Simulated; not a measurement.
**Cr3Rh: one candidate structure**

Where does Cr3Rh go from the start given, structure listed in a database for this formula (Pm-3n, No. 223)?

Program: an electronic-structure code. Level of theory: DFT PBE, scalar-relativistic, plane waves, PAW. These are calculated values, not measurements.

## (1) Starting point

The structure is cubic, space group Pm-3n (No. 223). Conventional cell: a = 4.638 Å, b = 4.638 Å, c = 4.638 Å, α = 90.00°, β = 90.00°, γ = 90.00°. Cr (site symmetry -4m2) has 2 Cr at 2.32 Å and 4 Rh at 2.59 Å as nearest neighbours. Rh (site symmetry m-3) has 12 Cr at 2.59 Å as nearest neighbours.

As a file:

```cif
data_structure
_symmetry_space_group_name_H-M 'Pm-3n'
_symmetry_Int_Tables_number 223
_cell_length_a 4.6377
_cell_length_b 4.6377
_cell_length_c 4.6377
_cell_angle_alpha 90.000
_cell_angle_beta 90.000
_cell_angle_gamma 90.000
_cell_volume 99.75
loop_
_atom_site_label
_atom_site_type_symbol
_atom_site_symmetry_multiplicity
_atom_site_Wyckoff_symbol
_atom_site_fract_x
_atom_site_fract_y
_atom_site_fract_z
_atom_site_occupancy
Cr1 Cr 6 c 0.25000 0.00000 0.50000 1
Rh1 Rh 2 a 0.00000 0.00000 0.00000 1
```

## (2) Quick check of gap, pressure and forces

Input file input.yaml:

```yaml
crystal:
  lattice:
    - [4.63773, 0.0, 0.0]
    - [0.0, 4.63773, 0.0]
    - [0.0, 0.0, 4.63773]
  atoms:
    - { symbol: Cr, position: [0.25, 0.0, 0.5], spin: 3.0 }
    - { symbol: Cr, position: [0.75, 0.0, 0.5], spin: 3.0 }
    - { symbol: Cr, position: [0.0, 0.5, 0.25], spin: 3.0 }
    - { symbol: Cr, position: [0.0, 0.5, 0.75], spin: 3.0 }
    - { symbol: Cr, position: [0.5, 0.75, 0.0], spin: 3.0 }
    - { symbol: Cr, position: [0.5, 0.25, 0.0], spin: 3.0 }
    - { symbol: Rh, position: [0.0, 0.0, 0.0] }
    - { symbol: Rh, position: [0.5, 0.5, 0.5] }
basis:
  ecutwfc: 420
kpoints:
  mp_grid: { grid: [4, 4, 4] }
hamiltonian:
  xc: pbe
scf:
  occupations: { method: gaussian, width: 0.1 }
  lower_state_search: "off"
output:
  forces: true
  stress: true
  eigenvalues: true
  populations: true
magnetization:
  spin_polarized: true
```

The run is started by

```
dft run input.yaml --threads 1 --pin off --max-ram 2560MiB --backend cpu --events-out ev --progress --plain --runs-dir out
```

Standard output, shortened:

```text
[...]
SCF converged after 18 iterations
Magnetization: 1.7260 μB (59.8630 up, 58.1370 down)
Absolute magnetization: 1.7319 μB (∫|ρ↑−ρ↓|, with the PAW one-centre terms)
Spin contamination: 0.0144 ħ² per cell (⟨S²⟩ above its minimum at these occupations)
[...]
Free energy (F): -33071.580205 eV
[...]
E sigma→0 (E₀):  -33071.542709 eV
Entropy (-TS):   -0.074991 eV (-9.374 meV/atom)
Fermi energy:    19.667753 eV
[...]
--- Forces (eV/Å), atoms counted from 1 ---
  atom   1  Cr     0.00000000    -0.00000000     0.00000000
  atom   2  Cr    -0.00000000     0.00000000     0.00000000
  atom   3  Cr     0.00000000     0.00000000     0.00000000
  atom   4  Cr     0.00000000     0.00000000     0.00000000
  atom   5  Cr     0.00000000    -0.00000000     0.00000000
  atom   6  Cr    -0.00000000     0.00000000     0.00000000
  atom   7  Rh     0.00000000     0.00000000     0.00000000
  atom   8  Rh     0.00000000    -0.00000000    -0.00000000
[...]
--- Stress (GPa, compression-positive) ---
       -0.592669      -0.000000       0.000000
        0.000000      -0.592669       0.000000
        0.000000       0.000000      -0.592669
  P = ⅓ Tr σ = -0.5927 GPa (-5.927 kbar)
--- Band table (eV; the first three rows and the last of 20) ---
[...]
--- Löwdin populations: 8 sites ---
  site symbol       q [e]    m [muB]
     0     Cr     13.9108     0.2515
     1     Cr     13.9108     0.2515
     2     Cr     13.9108     0.2515
     3     Cr     13.9108     0.2515
     4     Cr     13.9108     0.2515
     5     Cr     13.9108     0.2515
     6     Rh     16.8823     0.1115
     7     Rh     16.8823     0.1115
  spilling = 0.006532 (of n_electrons = 118.000000)
```

Wall time 24 s (1 thread of Arm Neoverse V2, shared host); peak memory 0.45 GiB.

Site by site:

```csv
atom,moment in the atom's sphere (μB),Löwdin electrons
Cr1,0.22,13.91
Cr2,0.22,13.91
Cr3,0.22,13.91
Cr4,0.22,13.91
Cr5,0.22,13.91
Cr6,0.22,13.91
Rh7,0.12,16.88
Rh8,0.12,16.88
```

The Löwdin counts miss 0.77 of the 118 electrons, which the atomic orbitals do not span, so they are no charges.

From the probe: pressure -0.6 GPa, largest force 0.00 eV/Å, gap on this mesh none (metal). By this gap the next run takes a mesh of 8×8×8.

## (3) Full relaxation

Input file input.yaml:

```yaml
crystal:
  lattice:
    - [4.63773, 0.0, 0.0]
    - [0.0, 4.63773, 0.0]
    - [0.0, 0.0, 4.63773]
  atoms:
    - { symbol: Cr, position: [0.25, 0.0, 0.5], spin: 0.24 }
    - { symbol: Cr, position: [0.75, 0.0, 0.5], spin: 0.24 }
    - { symbol: Cr, position: [0.0, 0.5, 0.25], spin: 0.24 }
    - { symbol: Cr, position: [0.0, 0.5, 0.75], spin: 0.24 }
    - { symbol: Cr, position: [0.5, 0.75, 0.0], spin: 0.24 }
    - { symbol: Cr, position: [0.5, 0.25, 0.0], spin: 0.24 }
    - { symbol: Rh, position: [0.0, 0.0, 0.0], spin: 0.13 }
    - { symbol: Rh, position: [0.5, 0.5, 0.5], spin: 0.13 }
basis:
  ecutwfc: 420
kpoints:
  mp_grid: { grid: [8, 8, 8] }
hamiltonian:
  xc: pbe
scf:
  occupations: { method: gaussian, width: 0.1 }
output:
  forces: true
  stress: true
  eigenvalues: true
  populations: true
magnetization:
  spin_polarized: true
relax:
  adjacent_minimum: "off"
  f_tol: 0.01
  max_steps: 80
  cell: { stress_tol: 0.05 }
```

The run is started by

```
dft run input.yaml --threads 1 --pin off --max-ram 2560MiB --backend cpu --events-out ev --progress --plain --runs-dir out
```

Standard output:

```text
Warning: RAYON_NUM_THREADS=1 ignored (pool sized by the plan → 1); use --threads N
Engine: dft, aarch64-unknown-linux-gnu
Pseudopotentials: kind: paw
Pseudopotential: Cr, paw, valence charge 14, recommended cutoff 420 eV (normal), Cr.paw
Pseudopotential: Rh, paw, valence charge 17, recommended cutoff 420 eV (normal), Rh.paw
Functional definition: PBE
  parameter kappa = 0.804
  parameter beta = 0.06672455060314922
  exchange = pbe_x(kappa = kappa, mu = beta*pi^2/3)
  correlation = pbe_c(beta = beta)
Crystal: 8 atoms, lattice volume = 99.751 Å³
Basis set: ecut = 420 eV, 1935 PW (Γ), exchange–correlation on 64×64×64 points (8 copies of the dense FFT grid, shifted against one another)
Bands: 72, of which v1, the nominal top of the filled ones, is band 59 counted from 1 (58 counted from 0)
Symmetry: 48 space group operations
Space group: Pm-3n (ITA 223), of the structure as read, at distance tolerance 4.6e-5 Å
Magnetic group: BNS 223.104 (UNI 1606), of the structure as read, at distance tolerance 4.6e-5 Å
k-points: 35 of 512
Non-local potential: Cr, projectors of the file, l = 0: 3, l = 1: 2, l = 2: 3, l = 3: 1
Non-local potential: Rh, projectors of the file, l = 0: 3, l = 1: 2, l = 2: 2, l = 3: 1
PAW form: soft (Blöchl's): semilocal exchange-correlation on the pseudo side does not see the compensation charge
PAW one-centre angular grid: Cr, 590 points (default); XC on 64 Gauss nodes
PAW one-centre angular grid: Rh, 590 points (default); XC on 64 Gauss nodes
Initial density: superposition of atomic densities (chi_scale 0.1, normalization cell, long waves kept (reshape's long-wave potential 0.00 eV rms))
Starting moments: Σ|m| = 1.7 μB on 8 of 8 sites
Initial wavefunctions: pseudopotential atomic-orbital guess
Functional: x = pbe(κ = 0.804, μ = 0.2195149727645171), c = pbe(β = 0.06672455060314922)
SCF iter   1: F=—  HF=-33084.711368 eV  |F-HF|=—  |Δ(HF+E_count)|=         —  Δρ=9.70e-2 (↑9.70e-2 ↓9.07e-2)  dr2=3.41e1  dr2_m=2.56e-2  M=1.087 μB ∫|m|=1.087 μB  β_m=0.30  ethr=3.10e-3  ⟨swp⟩=4.1  Hψ=14816  notcnv=0
Mixer restart at iter 1: flushing history
preconditioner: auto → Kerker (q_TF=auto, 2.806 Å⁻¹)  [metal: Δε(μ)=0.013 eV  Ē_g=4.509 eV  σ=0.100 eV  W_gap=0.08  n_scr=32 (ndim 8)  ℏωp=27.3 eV  f_vac=0.000  D(μ)=10.81/eV (n_scr^D=146)]
spin=Collinear: Kerker preconditioning applied to the charge; magnetization (m = ρ↑ − ρ↓) channel mixes plain (no charge-response kernel on spin).
SCF iter   2: F=—  HF=-33075.575991 eV  |F-HF|=—  |Δ(HF+E_count)|=    9.14e0  Δρ=5.57e-2 (↑5.57e-2 ↓5.25e-2)  dr2=1.18e1  dr2_m=1.12e-2  M=1.087 μB ∫|m|=1.087 μB  β_m=0.48  ethr=3.10e-3  ⟨swp⟩=2.0  Hψ=9925  notcnv=0  defer=365
SCF iter   3: F=—  HF=-33071.635894 eV  |F-HF|=—  |Δ(HF+E_count)|=    3.94e0  Δρ=1.47e-2 (↑1.47e-2 ↓1.43e-2)  dr2=5.01e-1  dr2_m=2.11e-3  M=1.024 μB ∫|m|=1.028 μB  β_m=0.66  ethr=3.10e-3  ⟨swp⟩=2.9  Hψ=9968  notcnv=0  defer=365
SCF iter   4: F=—  HF=-33071.705037 eV  |F-HF|=—  |Δ(HF+E_count)|=   6.91e-2  Δρ=6.20e-3 (↑6.02e-3 ↓6.20e-3)  dr2=6.85e-2  dr2_m=8.61e-4  M=0.967 μB ∫|m|=0.975 μB  β_m=0.82  ethr=4.24e-4  ⟨swp⟩=2.8  Hψ=8764  notcnv=0  defer=310
SCF iter   5: F=—  HF=-33071.754542 eV  |F-HF|=—  |Δ(HF+E_count)|=         —  Δρ=3.70e-3 (↑2.42e-3 ↓3.70e-3)  dr2=3.03e-3  dr2_m=7.44e-3  M=0.692 μB ∫|m|=0.711 μB  β_m=0.82  ethr=5.80e-5  ⟨swp⟩=2.1  Hψ=9217  notcnv=0  defer=310
Mixer restart at iter 5: flushing history
SCF iter   6: F=—  HF=-33071.755409 eV  |F-HF|=—  |Δ(HF+E_count)|=   8.67e-4  Δρ=2.09e-3 (↑2.09e-3 ↓1.90e-3)  dr2=2.88e-4  dr2_m=3.56e-3  M=0.577 μB ∫|m|=0.594 μB  β_m=0.91  ethr=2.57e-6  ⟨swp⟩=2.0  Hψ=9205  notcnv=0  defer=310
SCF iter   7: F=—  HF=-33071.755971 eV  |F-HF|=—  |Δ(HF+E_count)|=   5.62e-4  Δρ=1.68e-3 (↑6.93e-4 ↓1.68e-3)  dr2=1.57e-3  dr2_m=1.05e-3  M=0.426 μB ∫|m|=0.439 μB  β_m=0.96  ethr=2.44e-7  ⟨swp⟩=2.5  Hψ=9329  notcnv=0  defer=310
SCF iter   8: F=—  HF=-33071.755903 eV  |F-HF|=—  |Δ(HF+E_count)|=   6.75e-5  Δρ=1.13e-3 (↑1.13e-3 ↓4.99e-4)  dr2=1.25e-3  dr2_m=3.30e-4  M=0.282 μB ∫|m|=0.292 μB  β_m=0.98  ethr=2.44e-7  ⟨swp⟩=2.7  Hψ=9613  notcnv=0  defer=310
SCF iter   9: F=—  HF=-33071.756035 eV  |F-HF|=—  |Δ(HF+E_count)|=   1.32e-4  Δρ=3.42e-4 (↑3.42e-4 ↓2.78e-4)  dr2=1.45e-5  dr2_m=8.27e-5  M=0.155 μB ∫|m|=0.159 μB  β_m=0.99  ethr=2.44e-7  ⟨swp⟩=2.2  Hψ=9188  notcnv=0  defer=310
SCF iter  10: F=—  HF=-33071.755983 eV  |F-HF|=—  |Δ(HF+E_count)|=   5.23e-5  Δρ=2.09e-4 (↑1.18e-4 ↓2.09e-4)  dr2=3.98e-5  dr2_m=1.76e-5  M=0.078 μB ∫|m|=0.080 μB  β_m=0.99  ethr=1.23e-8  ⟨swp⟩=2.7  Hψ=9976  notcnv=0  defer=310
SCF iter  11: F=—  HF=-33071.756004 eV  |F-HF|=—  |Δ(HF+E_count)|=   2.15e-5  Δρ=2.30e-5 (↑9.71e-6 ↓2.30e-5)  dr2=4.15e-7  dr2_m=1.59e-7  M=0.010 μB ∫|m|=0.010 μB  β_m=1.00  ethr=1.23e-8  ⟨swp⟩=2.6  Hψ=9529  notcnv=0  defer=310
SCF iter  12: F=—  HF=-33071.756005 eV  |F-HF|=—  |Δ(HF+E_count)|=   7.12e-7  Δρ=1.17e-5 (↑1.17e-5 ↓5.74e-6)  dr2=1.56e-7  dr2_m=3.14e-8  M=0.003 μB ∫|m|=0.003 μB  β_m=1.00  ethr=3.51e-10  ⟨swp⟩=2.0  Hψ=9293  notcnv=0  defer=310
SCF iter  13: F=—  HF=-33071.756005 eV  |F-HF|=—  |Δ(HF+E_count)|=   6.40e-9  Δρ=4.64e-6 (↑4.31e-6 ↓4.64e-6)  dr2=1.06e-7  dr2_m=1.55e-10  M=0.000 μB ∫|m|=0.000 μB  β_m=0.98  ethr=1.32e-10  ⟨swp⟩=2.0  Hψ=8824  notcnv=0  defer=310
SCF iter  14: F=—  HF=-33071.756005 eV  |F-HF|=—  |Δ(HF+E_count)|=   9.78e-9  Δρ=6.18e-7 (↑6.18e-7 ↓5.21e-7)  dr2=1.10e-9  dr2_m=3.31e-11  M=-0.000 μB ∫|m|=0.000 μB  β_m=0.99  ethr=8.99e-11  ⟨swp⟩=2.0  Hψ=6937  notcnv=0  defer=310
SCF iter  15: F=-33071.756005 eV  HF=-33071.756005 eV  |F-HF|=1.40e-9  |Δ(HF+E_count)|=  4.37e-11  Δρ=5.17e-7 (↑4.83e-7 ↓5.17e-7)  dr2=1.53e-9  dr2_m=1.43e-12  M=-0.000 μB ∫|m|=0.000 μB  ethr=1.00e-12  ⟨swp⟩=5.9  Hψ=15735  notcnv=0
WARN: the starting moments were not kept: the SCF closed with an absolute magnetisation of 5.4e-5 μB, where they sum to 1.7 μB in size (8 sites). That is at most 0.1 of that sum. Measured as dr2_m measures the in/out step, that magnetisation stands 3.9e-10 eV from none, at or under the dr2_threshold of 1.0e-7 eV: it is no larger than a step whose dr2_m would equal this threshold. The system may hold no moment; this SCF shows only that its start led to no more than that. To try another start: raise the starting moments (crystal.atoms[].spin, magnetization.per_species, magnetization.initial_magnetization, or on a non-collinear deck that types none of these the spinor_matrix: blocks that start its atoms; where the total moment is fixed, keep their sum and leave initial_magnetization as it is; typed ones take the place of any that the run laid by itself, positive ones on a crystal's lanthanoids without a Hubbard term where scf.initial_density.shell_occupations: [] is typed) or, if the notice of its spin-set hold's release reads "site moments contracting" or "site moments show no strong build", lengthen the hold (scf.mixing.spin_hold: { on: { confirm: 4 } }). Each may lead to a state that holds a moment. A second SCF, from the converged charge density, with the starting moments and any scf.initial_density.shell_occupations laid on it anew, would have followed, and was not run: the deck does not ask for one (magnetization.retry_lost_moments is false, the default). To let it run, set magnetization.retry_lost_moments: true and run the deck again, where that key's refused combinations let it; where memory then withholds it, that run's warning says so.
SCF 1 converged in 15 iterations: F = -33071.756005 eV  dr2 = 1.53e-9
relax step   1: F+E_penalty+E_count = -33071.75600476 eV  Δ(F+E_penalty+E_count) = +0.000e0 eV  max|allowed force component| = 1.518e-17 eV/Å  Δτ_max = 0.0000 Å  P = -1.587 GPa  Ω = 99.751 Å³  (15 SCF iters, dr2 threshold 1.00e-7 eV, accepted)
[... 20 lines left out ...]
relax step   2: F+E_penalty+E_count = -33071.75953892 eV  Δ(F+E_penalty+E_count) = -3.534e-3 eV  max|allowed force component| = 3.354e-17 eV/Å  Δτ_max = 0.0000 Å  P = +0.168 GPa  Ω = 99.055 Å³  energy of the carried Pulay correction = +4.316e-4 eV  (9 SCF iters, dr2 threshold 8.00e-7 eV, accepted)
[... 12 lines left out ...]
relax step   3: F+E_penalty+E_count = -33071.75953215 eV  Δ(F+E_penalty+E_count) = +6.772e-6 eV  max|allowed force component| = 5.320e-17 eV/Å  Δτ_max = 0.0000 Å  P = -0.002 GPa  Ω = 99.122 Å³  energy of the carried Pulay correction = +3.904e-4 eV  (6 SCF iters, dr2 threshold 7.07e-8 eV, accepted)
[... 14 lines left out ...]
relax step   4: F+E_penalty+E_count = -33071.75920133 eV  Δ(F+E_penalty+E_count) = +3.308e-4 eV  max|allowed force component| = 6.332e-17 eV/Å  Δτ_max = 0.0000 Å  P = -0.004 GPa  Ω = 99.122 Å³  stress off target by 4.36e-3 GPa  SCF on the basis re-selected at this cell (its energy is not comparable with the rows above)  (8 SCF iters)
basis re-selected at this cell: Δ(F+E_penalty+E_count) = +3.308e-4 eV, ΔP = -0.003 GPa vs the last step (what re-selecting the basis moved, of the pressure what is left beyond the Pulay correction that the steps carried, after the strain that the cell walked since its last selection, with what the two solves' SCF thresholds leave and, on support functions, any second-order correction that the steps lacked; it is no measure of the basis error at this ecutwfc). This SCF's stress stands 4.36e-3 GPa from its target on what of the cell is left free (relax.cell.stress_tol is 5.00e-2 GPa) and its largest allowed force component is 6.33e-17 eV/Å (relax.f_tol is 1.00e-2 eV/Å): within both
SCF converged after 8 iterations
Magnetization: -0.0000 μB (59.0000 up, 59.0000 down)
Absolute magnetization: 0.0000 μB (∫|ρ↑−ρ↓|, with the PAW one-centre terms)
Spin contamination: 0.0000 ħ² per cell (⟨S²⟩ above its minimum at these occupations)
Per-site moments (μB) at R_I (Å): [(-2.509557564794643e-6, 0.9545162425783066), (-2.5095575647731834e-6, 0.9545162425783066), (-2.509557564866272e-6, 0.9545162425783066), (-2.509557564864523e-6, 0.9545162425783066), (-2.5095575652450515e-6, 0.9545162425783066), (-2.5095575652649936e-6, 0.9545162425783066), (-1.59656465942902e-6, 1.0671816020163867), (-1.596564659334269e-6, 1.0671816020163867)]
Free energy (F): -33071.759201 eV
Harris-Foulkes:  -33071.759201 eV  (|F-HF|=0.00e0)
Internal energy: -33071.694619 eV  (E = F + TS)
E sigma→0 (E₀):  -33071.726910 eV
Entropy (-TS):   -0.064582 eV (-8.073 meV/atom)
Fermi energy:    19.812580 eV
--- Per-component energies (eV) ---
  E_band       = -1101.539393
  E_kinetic    = 3205.140635
  E_local      = -10442.432035  (includes V_loc(G=0)·N_el)
  E_nonlocal   = 1176.494181
  E_hartree    = 4281.749161
  E_xc         = -1284.766501
  E_vxc        = -1630.176488  (∫ρ·V_xc dr)
  E_paw        = -14340.623103  (= ΣΔE_a)
  E_vpaw       = -1974.067470  (= ΣTr[D̂ρ^β])
  E_aug_tail   = 0.003481  (compensation charges beyond the density's cutoff)
  E_ewald      = -15667.260439
  E_smearing   = -0.064582  (= −TS)
  E_closure    = 0.000000  (closes the sum)
  Σ components = -33071.759201   (vs F -33071.759201, Δ=0.00e0)
--- Forces (eV/Å), atoms counted from 1 ---
  atom   1  Cr     0.00000000     0.00000000    -0.00000000
  atom   2  Cr    -0.00000000    -0.00000000     0.00000000
  atom   3  Cr     0.00000000    -0.00000000    -0.00000000
  atom   4  Cr    -0.00000000     0.00000000     0.00000000
  atom   5  Cr     0.00000000    -0.00000000    -0.00000000
  atom   6  Cr    -0.00000000     0.00000000     0.00000000
  atom   7  Rh     0.00000000    -0.00000000     0.00000000
  atom   8  Rh     0.00000000     0.00000000     0.00000000
  max |Σ_I F_I| component: 1.16e-17 eV/Å
--- Stress (GPa, compression-positive) ---
       -0.004361       0.000000      -0.000000
        0.000000      -0.004361      -0.000000
       -0.000000      -0.000000      -0.004361
  P = ⅓ Tr σ = -0.0044 GPa (-0.044 kbar)
--- Band table (eV; the first three rows and the last of 70) ---
  k-point 0 ↑: bands = ["-59.2413", "-59.2401", "-52.0078", "-51.9585", "-51.9585", "-51.8013", "-51.8013", "-51.8013", "-27.1596", "-27.1596", "-27.1596", "-27.1479", "-27.1479", "-27.1479", "-23.7786", "-23.7786", "-23.6867", "-23.4091", "-23.4091", "-23.4091", "-23.2309", "-23.2309", "-23.2309", "-23.2086", "-23.2086", "-23.2086", "-23.1685", "-23.1685", "-23.1685", "-22.6800", "-22.6800", "-22.6800", "11.9196", "14.8028", "14.8028", "15.6400", "15.6400", "15.6400", "16.1844", "16.1844", "16.2415", "16.7316", "16.7316", "16.7316", "17.0869", "17.0869", "17.0869", "17.2726", "17.6923", "17.6923", "17.6923", "17.9055", "18.1699", "18.1699", "18.3100", "18.3100", "18.3100", "19.8391", "19.8391", "19.9516", "19.9516", "19.9516", "20.4480", "20.4480", "20.4480", "21.0329", "21.0329", "21.5805", "21.5805", "21.5805", "21.7967", "21.7967"]
[... 3 lines left out ...]
--- Relaxed structure (3 steps of the walk, 3 accepted, 1 SCFs on fresh bases) ---
  F+E_penalty+E_count = -33071.75920133 eV   max|allowed force component| = 6.332e-17 eV/Å   (the final SCF, on the basis selected at the relaxed cell)
  cell:  # Å, volume = 99.1216 Å³
    - [4.627957539773608, -1.0432120532097527e-34, 3.2098832406453934e-35]
    - [2.407412430484045e-35, 4.627957539773608, -1.6049416203226967e-35]
    - [-6.419766481290787e-35, -3.2098832406453934e-35, 4.627957539773608]
  atoms:
    - { symbol: Cr, position: [0.25, -1.6850240191357772e-35, 0.5] }
    - { symbol: Cr, position: [0.75, -4.4535191584779927e-35, 0.5] }
    - { symbol: Cr, position: [-1.2183135958653182e-35, 0.5, 0.25] }
    - { symbol: Cr, position: [-1.2102027702617767e-35, 0.5, 0.75] }
    - { symbol: Cr, position: [0.5, 0.75, 2.7982348332218686e-36] }
    - { symbol: Cr, position: [0.5, 0.25, 2.7982348332218686e-36] }
    - { symbol: Rh, position: [5.408230922228206e-35, 2.900296055399767e-35, -2.8252709185670064e-36] }
    - { symbol: Rh, position: [0.5, 0.5, 0.5] }
--- Löwdin populations: 8 sites ---
  site symbol       q [e]    m [muB]
     0     Cr     13.9130    -0.0000
     1     Cr     13.9130    -0.0000
     2     Cr     13.9130    -0.0000
     3     Cr     13.9130    -0.0000
     4     Cr     13.9130    -0.0000
     5     Cr     13.9130    -0.0000
     6     Rh     16.8808    -0.0000
     7     Rh     16.8808    -0.0000
  spilling = 0.006444 (of n_electrons = 118.000000)
```

Wall time 3.3 min (1 thread of Arm Neoverse V2, shared host); peak memory 0.66 GiB.

The steps of the relaxation:

```
step  energy from step 1 (eV/cell)  largest force component (eV/Å)  pressure (GPa)  volume (Å³)
   1                        0.0000                          0.0000           -1.59        99.75
   2                       -0.0035                          0.0000            0.17        99.06
   3                       -0.0035                          0.0000            0.00        99.12
   4                       -0.0032                          0.0000            0.00        99.12
```

Step 1 is the start. Step 4 repeats the geometry before it on a plane-wave basis chosen anew for that cell, so its energy need not be comparable with the rows above.

|  | before | after | change |
| --- | --- | --- | --- |
| a (Å) | 4.638 | 4.628 | -0.2 % |
| b (Å) | 4.638 | 4.628 | -0.2 % |
| c (Å) | 4.638 | 4.628 | -0.2 % |
| volume (Å³/atom) | 12.47 | 12.39 | -0.6 % |
| shortest distance (Å) | 2.319 | 2.314 | -0.2 % |
| space group (0.01 Å) | Pm-3n | Pm-3n | same |

Forces and stress were held to the start's 48 operations: a distortion of lower symmetry was not tested.

Per atom:

```csv
atom,Löwdin electrons
Cr1,13.91
Cr2,13.91
Cr3,13.91
Cr4,13.91
Cr5,13.91
Cr6,13.91
Rh7,16.88
Rh8,16.88
```

The Löwdin counts miss 0.76 of the 118 electrons, which the atomic orbitals do not span, so they are no charges.

(Part 1 of 2 ends here.)
